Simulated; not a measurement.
**Molecular dynamics of NaP$_{2}$H$_{5}$O$_{6}$**

Input file:

```yaml
accuracy: low
crystal:
  lattice:
    - [5.337825, -3.04288, 0.0]
    - [5.337825, 3.04288, 0.0]
    - [-0.148795, 0.0, 10.085559]
  atoms:
    - { symbol: Na, position: [0.06351647, 0.98712183, 0.45139463] }
    - { symbol: Na, position: [0.97951998, -0.00929526, 1.00024949] }
    - { symbol: H, position: [0.79251017, 0.74776172, 0.96389163] }
    - { symbol: H, position: [0.65270751, 0.71699498, 0.43913722] }
    - { symbol: H, position: [0.38200695, 0.37218841, 0.02625075] }
    - { symbol: H, position: [0.27076784, 0.3312971, 0.56940689] }
    - { symbol: H, position: [0.97535501, 0.70089453, 0.27956171] }
    - { symbol: H, position: [0.36366492, 0.95824984, 0.18489504] }
    - { symbol: H, position: [0.94021542, 0.40763372, 0.71475442] }
    - { symbol: H, position: [0.62419803, 1.04169357, 0.73414247] }
    - { symbol: H, position: [0.22653252, 0.59997436, 0.74345979] }
    - { symbol: H, position: [0.55727449, 0.3165097, 0.31039051] }
    - { symbol: P, position: [0.7091325, 0.66347813, 0.08342238] }
    - { symbol: P, position: [0.65405622, 0.69630634, 0.58404717] }
    - { symbol: P, position: [0.31828491, 0.33033117, 0.89240405] }
    - { symbol: P, position: [0.29752297, 0.30433902, 0.43558671] }
    - { symbol: O, position: [0.79179986, 0.81108377, 0.19104676] }
    - { symbol: O, position: [0.40888634, 0.82609768, 0.10525789] }
    - { symbol: O, position: [0.85451033, 0.38993826, 0.1265129] }
    - { symbol: O, position: [0.84129584, 0.41163436, 0.63586649] }
    - { symbol: O, position: [0.73155526, 0.88533772, 0.64088999] }
    - { symbol: O, position: [0.38549459, 0.78967008, 0.6229304] }
    - { symbol: O, position: [0.10876638, 0.29036381, 0.89869242] }
    - { symbol: O, position: [0.61098354, 0.10787482, 0.83508195] }
    - { symbol: O, position: [0.2274388, 0.61991663, 0.84455378] }
    - { symbol: O, position: [0.12541115, 0.60145806, 0.39648445] }
    - { symbol: O, position: [0.299501, 0.11067027, 0.34228177] }
    - { symbol: O, position: [0.58585898, 0.24442631, 0.40334092] }
basis:
  ecutwfc: 420.0
kpoints:
  mp_grid: { grid: [2, 2, 1] }
hamiltonian:
  xc: pbe
scf:
  occupations: { method: fermi_dirac, width: 0.05 }
  lower_state_search: "off"
md:
  timestep: 0.75
  n_steps: 140
  ensemble: nvt_nose_hoover
  temperature: 1950.0
  initial_velocities: maxwell_boltzmann
  seed: 780485
  nose_hoover: { tau: 50.0, chain_length: 3 }
```

Run as:

```bash
$ dft run input.yaml --threads 1 --pin off --max-ram 3072MiB --backend cpu --events-out ev --progress --plain --runs-dir out
```

It goes on from the last frame of an earlier run, with new velocities.

Output, in part (step lines):

```
md step     0: t =     0.00 fs  T =  1950.0 K  F+E_penalty+E_count = -12968.92868306 eV  E_kin = 6.805539 eV  conserved = -12962.12314411 eV  (9 SCF iters)
md step     1: t =     0.75 fs  T =  1926.9 K  F+E_penalty+E_count = -12968.84091470 eV  E_kin = 6.725025 eV  conserved = -12962.11589427 eV  (9 SCF iters)
md step     2: t =     1.50 fs  T =  1892.7 K  F+E_penalty+E_count = -12968.70816371 eV  E_kin = 6.605523 eV  conserved = -12962.10268751 eV  (9 SCF iters)
md step     3: t =     2.25 fs  T =  1900.7 K  F+E_penalty+E_count = -12968.72924243 eV  E_kin = 6.633309 eV  conserved = -12962.09610113 eV  (9 SCF iters)
md step     4: t =     3.00 fs  T =  1974.6 K  F+E_penalty+E_count = -12968.99700251 eV  E_kin = 6.891502 eV  conserved = -12962.10585670 eV  (9 SCF iters)
md step     5: t =     3.75 fs  T =  2078.4 K  F+E_penalty+E_count = -12969.37370508 eV  E_kin = 7.253515 eV  conserved = -12962.12069643 eV  (7 SCF iters)
md step     6: t =     4.50 fs  T =  2151.9 K  F+E_penalty+E_count = -12969.63809261 eV  E_kin = 7.510053 eV  conserved = -12962.12848903 eV  (7 SCF iters)
md step     7: t =     5.25 fs  T =  2160.3 K  F+E_penalty+E_count = -12969.66628568 eV  E_kin = 7.539634 eV  conserved = -12962.12670837 eV  (7 SCF iters)
[... lines left out ...]
md step   140: t =   105.00 fs  T =  1494.6 K  F+E_penalty+E_count = -12964.84945580 eV  E_kin = 5.216271 eV  conserved = -12962.10192289 eV  (9 SCF iters)
```

The steps, from the saved trajectory:

```csv
time (fs),T (K),potential energy less start (eV),conserved less start (meV/atom)
0.0,1950,0.000,0.00
3.0,1975,-0.068,0.62
6.0,2113,-0.559,0.31
9.0,1946,0.009,0.01
12.0,1679,0.962,0.91
15.0,1942,0.013,-0.31
18.0,1961,-0.037,0.22
21.0,2060,-0.374,0.42
24.0,1863,0.303,-0.03
27.0,1739,0.743,0.15
30.0,1625,1.150,0.30
33.0,1617,1.186,0.09
36.0,1802,0.561,0.07
39.0,1924,0.182,0.56
42.0,2124,-0.484,0.44
45.0,2158,-0.587,-0.29
48.0,1669,1.177,0.73
51.0,1565,1.564,0.52
54.0,1544,1.684,0.79
57.0,2006,0.118,0.21
60.0,2121,-0.213,0.00
63.0,1825,0.909,0.56
66.0,1691,1.445,0.39
69.0,1619,1.792,0.89
72.0,2087,0.253,0.30
75.0,2231,-0.100,0.65
78.0,2347,-0.365,0.38
81.0,2255,0.114,0.40
84.0,1965,1.274,0.65
87.0,1778,2.059,0.48
90.0,1629,2.730,1.03
93.0,1945,1.763,0.21
96.0,1973,1.856,0.40
99.0,1967,2.072,0.48
102.0,1710,3.157,0.47
105.0,1495,4.079,0.76
```

The run went to its last step. The conserved energy stayed within 1.2 meV per atom of its start (net change 0.76 meV per atom), so there is no drift, though single steps change it by up to 24 meV in the whole system, a sign of fast motions only just resolved. A run of 0.1 ps of so small a system gives no equilibrium averages. Limits of this set-up: coarse k mesh, low accuracy level.

Mean squared displacements from the first frame to the last, about the centre of mass: Na 1.64 Å², H 1.25 Å², P 0.63 Å², O 0.74 Å².

Last frame:

```xyz
28
Lattice="5.3378 -3.0429 0.0000 5.3378 3.0429 0.0000 -0.1488 0.0000 10.0856" Properties=species:S:1:pos:R:3
Na 5.092 2.734 6.223
Na 5.169 -2.643 9.718
H 7.508 0.493 10.021
H 7.135 0.442 4.822
H 4.317 0.144 0.344
H 4.267 -0.140 4.803
H 8.720 -1.092 1.990
H 6.902 2.227 3.022
H 7.496 -2.227 7.975
H 8.612 1.110 6.617
H 5.469 1.004 8.043
H 3.629 -2.197 3.457
P 6.922 0.783 1.214
P 7.008 -0.442 5.853
P 3.667 0.174 9.166
P 3.696 -0.290 3.707
O 8.239 -0.080 1.442
O 6.926 2.176 1.719
O 5.814 -0.211 1.366
O 7.034 -2.018 5.894
O 8.459 0.141 6.659
O 5.696 0.266 6.410
O 2.222 0.725 8.897
O 3.669 -1.063 8.130
O 4.661 1.398 8.516
O 3.799 0.993 3.065
O 2.144 -0.943 3.823
O 4.466 -1.697 3.452
```

The run took 14 min on 1 thread of Arm Neoverse V1, on a shared host, peak memory 0.63 GiB.
